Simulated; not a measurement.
# AlGaN2: a listed cell, distorted in several ways

Aim: see how energy, forces, stress and gap of AlGaN2 answer to moves of single atoms, random distortions, further strains and shifts, distortions that keep the symmetry, other functionals. Nothing is relaxed unless a step says so.

Method: DFT PBE, scalar-relativistic, plane waves, PAW.

## (1) The starting structure

It takes space group P3m1 (No. 156, trigonal). Conventional cell: a = 3.145 Å, b = 3.145 Å, c = 5.097 Å, α = 90.00°, β = 90.00°, γ = 120.00°. Around Al (site symmetry 3m) lie 4 N at 1.89 to 1.90 Å. Ga (site symmetry 3m) has 4 N at 1.93 to 1.96 Å as nearest neighbours. N (site symmetry 3m) is surrounded by 3 Al at 1.90 Å and 1 Ga at 1.96 Å. N (site symmetry 3m) has 1 Al at 1.89 Å and 3 Ga at 1.93 Å as nearest neighbours.

As a file:

```cif
data_structure
_symmetry_space_group_name_H-M 'P3m1'
_symmetry_Int_Tables_number 156
_cell_length_a 3.1453
_cell_length_b 3.1453
_cell_length_c 5.0969
_cell_angle_alpha 90.000
_cell_angle_beta 90.000
_cell_angle_gamma 120.000
_cell_volume 43.67
loop_
_atom_site_label
_atom_site_type_symbol
_atom_site_symmetry_multiplicity
_atom_site_Wyckoff_symbol
_atom_site_fract_x
_atom_site_fract_y
_atom_site_fract_z
_atom_site_occupancy
Al1 Al 1 a 0.00000 0.00000 0.99926 1
Ga1 Ga 1 c 0.66667 0.33333 0.49717 1
N1 N 1 c 0.66667 0.33333 0.11180 1
N2 N 1 a 0.00000 0.00000 0.62816 1
```

The structure comes from the Materials Project (structure only).

## (2) Functional and cell changed: r2SCAN

Against the listed cell: strain xx, yy, zz, yz, xz, xy = -0.5, -0.5, -0.5, +0.0, +0.0, +0.0 %.

input.yaml reads:

```yaml
crystal:
  lattice:
    - [3.1302481931, 0.0, 0.0]
    - [-1.5651240965, 2.7108744553, 0.0]
    - [0.0, 0.0, 5.072530578]
  atoms:
    - { symbol: Al, position: [0.0, 0.0, 0.99926377] }
    - { symbol: Ga, position: [0.66666667, 0.33333333, 0.49717421] }
    - { symbol: "N", position: [0.66666667, 0.33333333, 0.11180364] }
    - { symbol: "N", position: [0.0, 0.0, 0.62815839] }
basis:
  ecutwfc: 500
kpoints:
  mp_grid: { grid: [12, 12, 6] }
hamiltonian:
  xc: r2scan
scf:
  occupations: { method: gaussian, width: 0.02 }
output:
  forces: true
  stress: true
  eigenvalues: true
```

The run is started by

```
dft run input.yaml --threads 1 --pin off --max-ram 1331MiB --backend cpu --events-out ev --progress --plain --runs-dir out
```

The program printed, shortened:

```text
Warning: RAYON_NUM_THREADS=1 ignored (pool sized by the plan → 1); use --threads N
[...]
Pseudopotentials: kind: paw
Pseudopotential: Al, paw, valence charge 3, recommended cutoff 500 eV (meta_gga), Al.paw
Pseudopotential: Ga, paw, valence charge 13, recommended cutoff 500 eV (meta_gga), Ga.paw
Pseudopotential: N, paw, valence charge 5, recommended cutoff 500 eV (meta_gga), N.paw
Functional definition: r2SCAN
[...]
Crystal: 4 atoms, lattice volume = 43.044 Å³
Basis set: ecut = 500 eV, 1099 PW (Γ), exchange–correlation on 96×96×160 points (64 copies of the dense FFT grid, shifted against one another)
Bands: 17, of which v1, the nominal top of the filled ones, is band 13 counted from 1 (12 counted from 0)
Symmetry: 6 space group operations
Space group: P3m1 (ITA 156), of the structure as read, at distance tolerance 3.5e-5 Å
k-points: 100 of 864 (time reversal used)
[...]
SCF iter   1: F=—  HF=-5104.734833 eV  |F-HF|=—  |Δ(HF+E_count)|=         —  Δρ=9.95e-3  dr2=2.60e-2  dr2_τ=2.58e-1  ethr=1.77e-3  ⟨swp⟩=6.1  Hψ=8965  notcnv=0
[...]
SCF iter   8: F=-5104.836650 eV  HF=-5104.836650 eV  |F-HF|=4.17e-10  |Δ(HF+E_count)|=   1.92e-8  Δρ=3.81e-6  dr2=2.17e-9  dr2_τ=1.20e-10  ethr=3.85e-10  ⟨swp⟩=4.0  Hψ=5519  notcnv=0
[...]
SCF converged after 8 iterations
Free energy (F): -5104.836650 eV
[...]
E sigma→0 (E₀):  -5104.836650 eV
Fermi energy:    10.226186 eV
[...]
--- Forces (eV/Å), atoms counted from 1 ---
  atom   1  Al    -0.00000000    -0.00000000     0.02124040
  atom   2  Ga     0.00000000     0.00000000     0.00802976
  atom   3  N     -0.00000000    -0.00000000     0.04914679
  atom   4  N     -0.00000000    -0.00000000    -0.07835707
[...]
--- Stress (GPa, compression-positive) ---
        2.591036       0.000000       0.000000
        0.000000       2.591036      -0.000000
        0.000000      -0.000000       2.613876
  P = ⅓ Tr σ = 2.5986 GPa (25.986 kbar)
--- Band table (eV; the first three rows and the last of 100) ---
  k-point 0: bands = ["-8.0922", "-6.6861", "-5.0973", "-5.0973", "-4.7926", "-4.7926", "-4.1681", "1.6981", "7.2918", "7.2918", "8.3424", "8.4838", "8.4838", "11.9685", "14.8364", "19.1130", "19.9033"]
[...]
```

Wall time 15 s (1 thread of an x86-64 CPU, shared host); peak memory 0.55 GiB.

## (3) A random distortion, cell strained

Against the listed cell: strain xx, yy, zz, yz, xz, xy = -0.9, -2.6, -1.4, -2.0, -0.9, +1.0 %; atoms moved by 0.10 Å root mean square, at most 0.13 Å.

input.yaml reads:

```yaml
crystal:
  lattice:
    - [3.116849289, 0.0317359019, -0.0283704494]
    - [-1.5309405472, 2.6366879194, -0.0402926687]
    - [-0.0459739814, -0.1019378746, 5.0257920625]
  atoms:
    - { symbol: Al, position: [0.0133807796, 0.0289108095, 0.9900797449] }
    - { symbol: Ga, position: [0.6659346771, 0.3326578266, 0.5038920271] }
    - { symbol: "N", position: [0.6330862636, 0.3274960999, 0.1245192279] }
    - { symbol: "N", position: [0.0209334553, -0.0223944048, 0.6179070481] }
basis:
  ecutwfc: 420
kpoints:
  mp_grid: { grid: [12, 12, 6] }
hamiltonian:
  xc: pbe
scf:
  occupations: { method: gaussian, width: 0.02 }
output:
  forces: true
  stress: true
  eigenvalues: true
```

The run is started by

```
dft run input.yaml --threads 1 --pin off --max-ram 1331MiB --backend cpu --events-out ev --progress --plain --runs-dir out
```

The program printed, shortened:

```text
Warning: RAYON_NUM_THREADS=1 ignored (pool sized by the plan → 1); use --threads N
[...]
Pseudopotentials: kind: paw
Pseudopotential: Al, paw, valence charge 3, recommended cutoff 420 eV (normal), Al.paw
Pseudopotential: Ga, paw, valence charge 13, recommended cutoff 420 eV (normal), Ga.paw
Pseudopotential: N, paw, valence charge 5, recommended cutoff 420 eV (normal), N.paw
Functional definition: PBE
[...]
Crystal: 4 atoms, lattice volume = 41.526 Å³
Basis set: ecut = 420 eV, 807 PW (Γ), exchange–correlation on 48×48×72 points (8 copies of the dense FFT grid, shifted against one another)
Bands: 17, of which v1, the nominal top of the filled ones, is band 13 counted from 1 (12 counted from 0)
Symmetry: 1 space group operations
Space group: P1 (ITA 1), of the structure as read, at distance tolerance 3.5e-5 Å
k-points: 436 of 864 (time reversal used)
[...]
SCF iter   6: F=-5091.528251 eV  HF=-5091.528251 eV  |F-HF|=7.50e-9  |Δ(HF+E_count)|=   1.59e-7  Δρ=6.23e-6  dr2=2.09e-8  ethr=3.85e-10  ⟨swp⟩=5.0  Hψ=33149  notcnv=0
[...]
SCF converged after 6 iterations
Free energy (F): -5091.528251 eV
[...]
E sigma→0 (E₀):  -5091.528251 eV
Fermi energy:    10.848432 eV
[...]
--- Forces (eV/Å), atoms counted from 1 ---
  atom   1  Al    -1.40334256    -1.35664036     1.03139093
  atom   2  Ga     0.77391155    -1.76007821    -1.23041604
  atom   3  N      1.72361386     1.15500625    -1.44874726
  atom   4  N     -1.09417949     1.96170481     1.64778600
[...]
--- Stress (GPa, compression-positive) ---
       15.492745       5.682385       4.100015
        5.682401      25.997718       9.259788
        4.100034       9.259807      16.612807
  P = ⅓ Tr σ = 19.3678 GPa (193.678 kbar)
--- Band table (eV; the first three rows and the last of 436) ---
  k-point 0: bands = ["-7.0163", "-5.3984", "-4.1278", "-4.0449", "-3.7254", "-3.7077", "-2.8435", "2.3486", "7.9245", "8.5543", "9.0494", "9.1852", "9.3370", "12.3599", "15.1973", "19.1301", "19.8164"]
[...]
```

Run time: 26 s. Hardware: 1 thread of an x86-64 CPU, shared host; peak memory 0.62 GiB.

Sizes of the forces (eV/Å): Al1 2.21, Ga2 2.28, N3 2.53, N4 2.79.

## (4) A distortion of lower symmetry

The change: strain xx, yy, zz, yz, xz, xy = -5.4, +5.4, -1.8, +3.5, +0.0, +0.0 %; atoms moved by 0.06 Å root mean square, at most 0.10 Å.

input.yaml reads:

```yaml
crystal:
  lattice:
    - [2.9743679852, 0.0, 0.0]
    - [-1.4871839926, 2.8709305062, 0.096616544]
    - [0.0, 0.1807868206, 5.006678711]
  atoms:
    - { symbol: Al, position: [-0.0027152627, -0.0054305254, 1.0058712119] }
    - { symbol: Ga, position: [0.6699044599, 0.3398089098, 0.4786488956] }
    - { symbol: "N", position: [0.6699153082, 0.3398306063, 0.1226483519] }
    - { symbol: "N", position: [-0.0037711654, -0.0075423308, 0.6292315506] }
basis:
  ecutwfc: 420
kpoints:
  mp_grid: { grid: [12, 12, 6] }
hamiltonian:
  xc: pbe
scf:
  occupations: { method: gaussian, width: 0.02 }
output:
  forces: true
  stress: true
  eigenvalues: true
  populations: true
```

The run is started by

```
dft run input.yaml --threads 1 --pin off --max-ram 1331MiB --backend cpu --events-out ev --progress --plain --runs-dir out
```

The program printed, shortened:

```text
Warning: RAYON_NUM_THREADS=1 ignored (pool sized by the plan → 1); use --threads N
[...]
Pseudopotentials: kind: paw
Pseudopotential: Al, paw, valence charge 3, recommended cutoff 420 eV (normal), Al.paw
Pseudopotential: Ga, paw, valence charge 13, recommended cutoff 420 eV (normal), Ga.paw
Pseudopotential: N, paw, valence charge 5, recommended cutoff 420 eV (normal), N.paw
Functional definition: PBE
[...]
Crystal: 4 atoms, lattice volume = 42.701 Å³
Basis set: ecut = 420 eV, 831 PW (Γ), exchange–correlation on 40×48×72 points (8 copies of the dense FFT grid, shifted against one another)
Bands: 17, of which v1, the nominal top of the filled ones, is band 13 counted from 1 (12 counted from 0)
Symmetry: 2 space group operations
Space group: Cm (ITA 8), of the structure as read, at distance tolerance 3.5e-5 Å
k-points: 242 of 864 (time reversal used)
[...]
Free energy (F): -5091.518031 eV
[...]
E sigma→0 (E₀):  -5091.518031 eV
Fermi energy:    10.623383 eV
[...]
--- Forces (eV/Å), atoms counted from 1 ---
  atom   1  Al     0.00000000     0.05336315    -0.93523958
  atom   2  Ga     0.00000000     0.56659349     3.74329076
  atom   3  N      0.00000000     0.02676568    -2.80307115
  atom   4  N      0.00000000    -0.64672880    -0.00503404
[...]
--- Stress (GPa, compression-positive) ---
       21.504976       0.000000       0.000000
        0.000000      -9.915320      -8.321688
        0.000000      -8.321708      25.138643
  P = ⅓ Tr σ = 12.2428 GPa (122.428 kbar)
--- Band table (eV; the first three rows and the last of 242) ---
  k-point 0: bands = ["-7.1373", "-5.5892", "-4.1773", "-4.1355", "-3.9565", "-3.9234", "-3.0858", "2.0103", "6.8663", "7.8752", "8.7276", "8.9533", "9.4933", "11.7534", "14.0610", "18.3601", "19.2493"]
[...]
--- Löwdin populations: 4 sites ---
  site symbol       q [e]
     0     Al      1.8668
     1     Ga     12.2568
     2      N      5.9541
     3      N      5.8189
  spilling = 0.003975 (of n_electrons = 26.000000)
```

Run time: 21 s. Hardware: 1 thread of an x86-64 CPU, shared host; peak memory 0.52 GiB.

By site:

```csv
atom,Löwdin electrons
Al1,1.87
Ga2,12.26
N3,5.95
N4,5.82
```

## (5) Random moves and strain, cell strained

What differs from the listed cell: strain xx, yy, zz, yz, xz, xy = +4.2, +4.2, +4.9, +0.4, -0.3, +0.0 %; atoms moved by 0.10 Å root mean square, at most 0.12 Å.

input.yaml reads:

```yaml
crystal:
  lattice:
    - [3.2768498171, -0.0004088867, -0.0101907158]
    - [-1.6387790148, 2.8386388861, 0.017298406]
    - [-0.0165139357, 0.0228340839, 5.348884156]
  atoms:
    - { symbol: Al, position: [-0.0091263637, 0.0241345602, 1.0143670867] }
    - { symbol: Ga, position: [0.6932193627, 0.3204033146, 0.5072980232] }
    - { symbol: "N", position: [0.6501027792, 0.3200765766, 0.0988271089] }
    - { symbol: "N", position: [-0.0008656176, 0.0020522086, 0.6159058293] }
basis:
  ecutwfc: 420
kpoints:
  mp_grid: { grid: [12, 12, 6] }
hamiltonian:
  xc: pbe
scf:
  occupations: { method: gaussian, width: 0.02 }
output:
  forces: true
  stress: true
  eigenvalues: true
  populations: true
```

The run is started by

```
dft run input.yaml --threads 1 --pin off --max-ram 1331MiB --backend cpu --events-out ev --progress --plain --runs-dir out
```

The program printed, shortened:

```text
Warning: RAYON_NUM_THREADS=1 ignored (pool sized by the plan → 1); use --threads N
[...]
Pseudopotentials: kind: paw
Pseudopotential: Al, paw, valence charge 3, recommended cutoff 420 eV (normal), Al.paw
Pseudopotential: Ga, paw, valence charge 13, recommended cutoff 420 eV (normal), Ga.paw
Pseudopotential: N, paw, valence charge 5, recommended cutoff 420 eV (normal), N.paw
Functional definition: PBE
[...]
Crystal: 4 atoms, lattice volume = 49.749 Å³
Basis set: ecut = 420 eV, 989 PW (Γ), exchange–correlation on 48×48×72 points (8 copies of the dense FFT grid, shifted against one another)
Bands: 17, of which v1, the nominal top of the filled ones, is band 13 counted from 1 (12 counted from 0)
Symmetry: 1 space group operations
Space group: P1 (ITA 1), of the structure as read, at distance tolerance 3.7e-5 Å
k-points: 436 of 864 (time reversal used)
[...]
Free energy (F): -5091.560991 eV
[...]
E sigma→0 (E₀):  -5091.560991 eV
Fermi energy:    8.015120 eV
[...]
--- Forces (eV/Å), atoms counted from 1 ---
  atom   1  Al     0.71343756    -1.12737333    -1.19506577
  atom   2  Ga    -1.73648349     0.76399950    -0.62849000
  atom   3  N     -0.34407082     1.00572285     0.87821518
  atom   4  N      1.36711366    -0.64234355     0.94541632
[...]
--- Stress (GPa, compression-positive) ---
       -7.812973      -3.548195       2.088477
       -3.548215     -14.157453      -1.370113
        2.088468      -1.370144     -16.020053
  P = ⅓ Tr σ = -12.6635 GPa (-126.635 kbar)
--- Band table (eV; the first three rows and the last of 436) ---
  k-point 0: bands = ["-7.9638", "-7.0701", "-6.3169", "-6.2900", "-6.1300", "-6.1131", "-5.2110", "1.3220", "5.5670", "6.0622", "6.5733", "7.0863", "7.1658", "8.8645", "11.4103", "15.7959", "16.3237"]
[...]
--- Löwdin populations: 4 sites ---
  site symbol       q [e]
     0     Al      1.9261
     1     Ga     12.2761
     2      N      5.9339
     3      N      5.7645
  spilling = 0.003825 (of n_electrons = 26.000000)
```

Wall time 33 s (1 thread of an x86-64 CPU, shared host); peak memory 0.69 GiB.

Site by site:

| atom | Löwdin electrons |
| --- | --- |
| Al1 | 1.93 |
| Ga2 | 12.28 |
| N3 | 5.93 |
| N4 | 5.76 |

## (6) A distortion that keeps the symmetry

Against the listed cell: strain xx, yy, zz, yz, xz, xy = +2.4, +2.4, +0.9, +0.0, +0.0, +0.0 %; atoms moved by 0.15 Å root mean square, at most 0.17 Å.

input.yaml reads:

```yaml
crystal:
  lattice:
    - [3.2222477104, 0.0, 0.0]
    - [-1.6111238551, 2.7905483744, 0.0]
    - [0.0, 0.0, 5.1451613136]
  atoms:
    - { symbol: Al, position: [0.0, 0.0, 1.0324914082] }
    - { symbol: Ga, position: [0.66666667, 0.33333333, 0.5224392869] }
    - { symbol: "N", position: [0.66666667, 0.33333333, 0.080177409] }
    - { symbol: "N", position: [0.0, 0.0, 0.601291906] }
basis:
  ecutwfc: 420
kpoints:
  mp_grid: { grid: [12, 12, 6] }
hamiltonian:
  xc: pbe
scf:
  occupations: { method: gaussian, width: 0.02 }
output:
  forces: true
  stress: true
  eigenvalues: true
```

The run is started by

```
dft run input.yaml --threads 1 --pin off --max-ram 1331MiB --backend cpu --events-out ev --progress --plain --runs-dir out
```

The program printed, shortened:

```text
Warning: RAYON_NUM_THREADS=1 ignored (pool sized by the plan → 1); use --threads N
[...]
Pseudopotentials: kind: paw
Pseudopotential: Al, paw, valence charge 3, recommended cutoff 420 eV (normal), Al.paw
Pseudopotential: Ga, paw, valence charge 13, recommended cutoff 420 eV (normal), Ga.paw
Pseudopotential: N, paw, valence charge 5, recommended cutoff 420 eV (normal), N.paw
Functional definition: PBE
[...]
Crystal: 4 atoms, lattice volume = 46.264 Å³
Basis set: ecut = 420 eV, 929 PW (Γ), exchange–correlation on 48×48×72 points (8 copies of the dense FFT grid, shifted against one another)
Bands: 17, of which v1, the nominal top of the filled ones, is band 13 counted from 1 (12 counted from 0)
Symmetry: 6 space group operations
Space group: P3m1 (ITA 156), of the structure as read, at distance tolerance 3.6e-5 Å
k-points: 100 of 864 (time reversal used)
[...]
SCF iter   6: F=-5091.587420 eV  HF=-5091.587420 eV  |F-HF|=1.51e-9  |Δ(HF+E_count)|=   1.01e-7  Δρ=3.88e-6  dr2=4.99e-9  ethr=2.02e-10  ⟨swp⟩=2.0  Hψ=6249  notcnv=0
[...]
SCF converged after 6 iterations
Free energy (F): -5091.587420 eV
[...]
E sigma→0 (E₀):  -5091.587420 eV
Fermi energy:    9.308305 eV
[...]
--- Forces (eV/Å), atoms counted from 1 ---
  atom   1  Al     0.00000000    -0.00000000    -1.60650338
  atom   2  Ga    -0.00000000     0.00000000    -0.80914119
  atom   3  N      0.00000000     0.00000000     1.40806159
  atom   4  N      0.00000000    -0.00000000     1.00760470
[...]
--- Stress (GPa, compression-positive) ---
        0.656171       0.000000      -0.000000
        0.000000       0.656171       0.000000
        0.000000       0.000000      -8.037463
  P = ⅓ Tr σ = -2.2417 GPa (-22.417 kbar)
--- Band table (eV; the first three rows and the last of 100) ---
  k-point 0: bands = ["-7.6123", "-6.3850", "-5.4892", "-5.4892", "-5.2237", "-5.2237", "-4.2646", "2.1245", "6.4428", "6.4428", "7.5734", "7.5734", "8.3772", "10.2394", "12.5924", "17.3719", "17.7840"]
[...]
```

Wall time 7.5 s (1 thread of an x86-64 CPU, shared host); peak memory 0.44 GiB.

## (7) One atom moved

Against the listed cell: atom 4 (N) moved by 0.15 Å.

input.yaml reads:

```yaml
crystal:
  lattice:
    - [3.1452826441, 0.0, 0.0]
    - [-1.572641322, 2.7238946718, 0.0]
    - [0.0, 0.0, 5.09689373]
  atoms:
    - { symbol: Al, position: [0.0, 0.0, 0.99926377] }
    - { symbol: Ga, position: [0.66666667, 0.33333333, 0.49717421] }
    - { symbol: "N", position: [0.66666667, 0.33333333, 0.11180364] }
    - { symbol: "N", position: [0.0275341043, 0.0550682086, 0.62815839] }
basis:
  ecutwfc: 420
kpoints:
  mp_grid: { grid: [12, 12, 6] }
hamiltonian:
  xc: pbe
scf:
  occupations: { method: gaussian, width: 0.02 }
output:
  forces: true
  stress: true
  eigenvalues: true
```

The run is started by

```
dft run input.yaml --threads 1 --pin off --max-ram 1331MiB --backend cpu --events-out ev --progress --plain --runs-dir out
```

The program printed, shortened:

```text
Warning: RAYON_NUM_THREADS=1 ignored (pool sized by the plan → 1); use --threads N
[...]
Pseudopotentials: kind: paw
Pseudopotential: Al, paw, valence charge 3, recommended cutoff 420 eV (normal), Al.paw
Pseudopotential: Ga, paw, valence charge 13, recommended cutoff 420 eV (normal), Ga.paw
Pseudopotential: N, paw, valence charge 5, recommended cutoff 420 eV (normal), N.paw
Functional definition: PBE
[...]
Crystal: 4 atoms, lattice volume = 43.667 Å³
Basis set: ecut = 420 eV, 845 PW (Γ), exchange–correlation on 48×48×72 points (8 copies of the dense FFT grid, shifted against one another)
Bands: 17, of which v1, the nominal top of the filled ones, is band 13 counted from 1 (12 counted from 0)
Symmetry: 2 space group operations
Space group: Cm (ITA 8), of the structure as read, at distance tolerance 3.5e-5 Å
k-points: 242 of 864 (time reversal used)
[...]
SCF iter   6: F=-5091.982161 eV  HF=-5091.982161 eV  |F-HF|=1.02e-9  |Δ(HF+E_count)|=   1.23e-7  Δρ=3.95e-6  dr2=5.23e-9  ethr=3.85e-10  ⟨swp⟩=4.5  Hψ=15834  notcnv=0
[...]
SCF converged after 6 iterations
Free energy (F): -5091.982161 eV
[...]
E sigma→0 (E₀):  -5091.982161 eV
Fermi energy:    10.090306 eV
[...]
--- Forces (eV/Å), atoms counted from 1 ---
  atom   1  Al     0.00000000     0.19042651    -0.03684056
  atom   2  Ga     0.00000000     1.38119117    -0.28382596
  atom   3  N      0.00000000     0.08137953    -0.01825885
  atom   4  N     -0.00000000    -1.65299919     0.33890714
[...]
--- Stress (GPa, compression-positive) ---
       11.881412      -0.000000      -0.000000
       -0.000000       1.163253      -2.344801
       -0.000000      -2.344923       5.465690
  P = ⅓ Tr σ = 6.1701 GPa (61.701 kbar)
--- Band table (eV; the first three rows and the last of 242) ---
  k-point 0: bands = ["-7.1573", "-5.8832", "-4.6940", "-4.6194", "-4.4011", "-4.3834", "-3.5721", "1.9556", "7.2919", "7.5212", "8.3989", "8.4066", "8.7671", "11.4135", "14.1155", "18.1719", "19.1274"]
[...]
```

It took 18 s on 1 thread of an x86-64 CPU, shared host; peak memory 0.53 GiB.

[end of part 1 of 2]
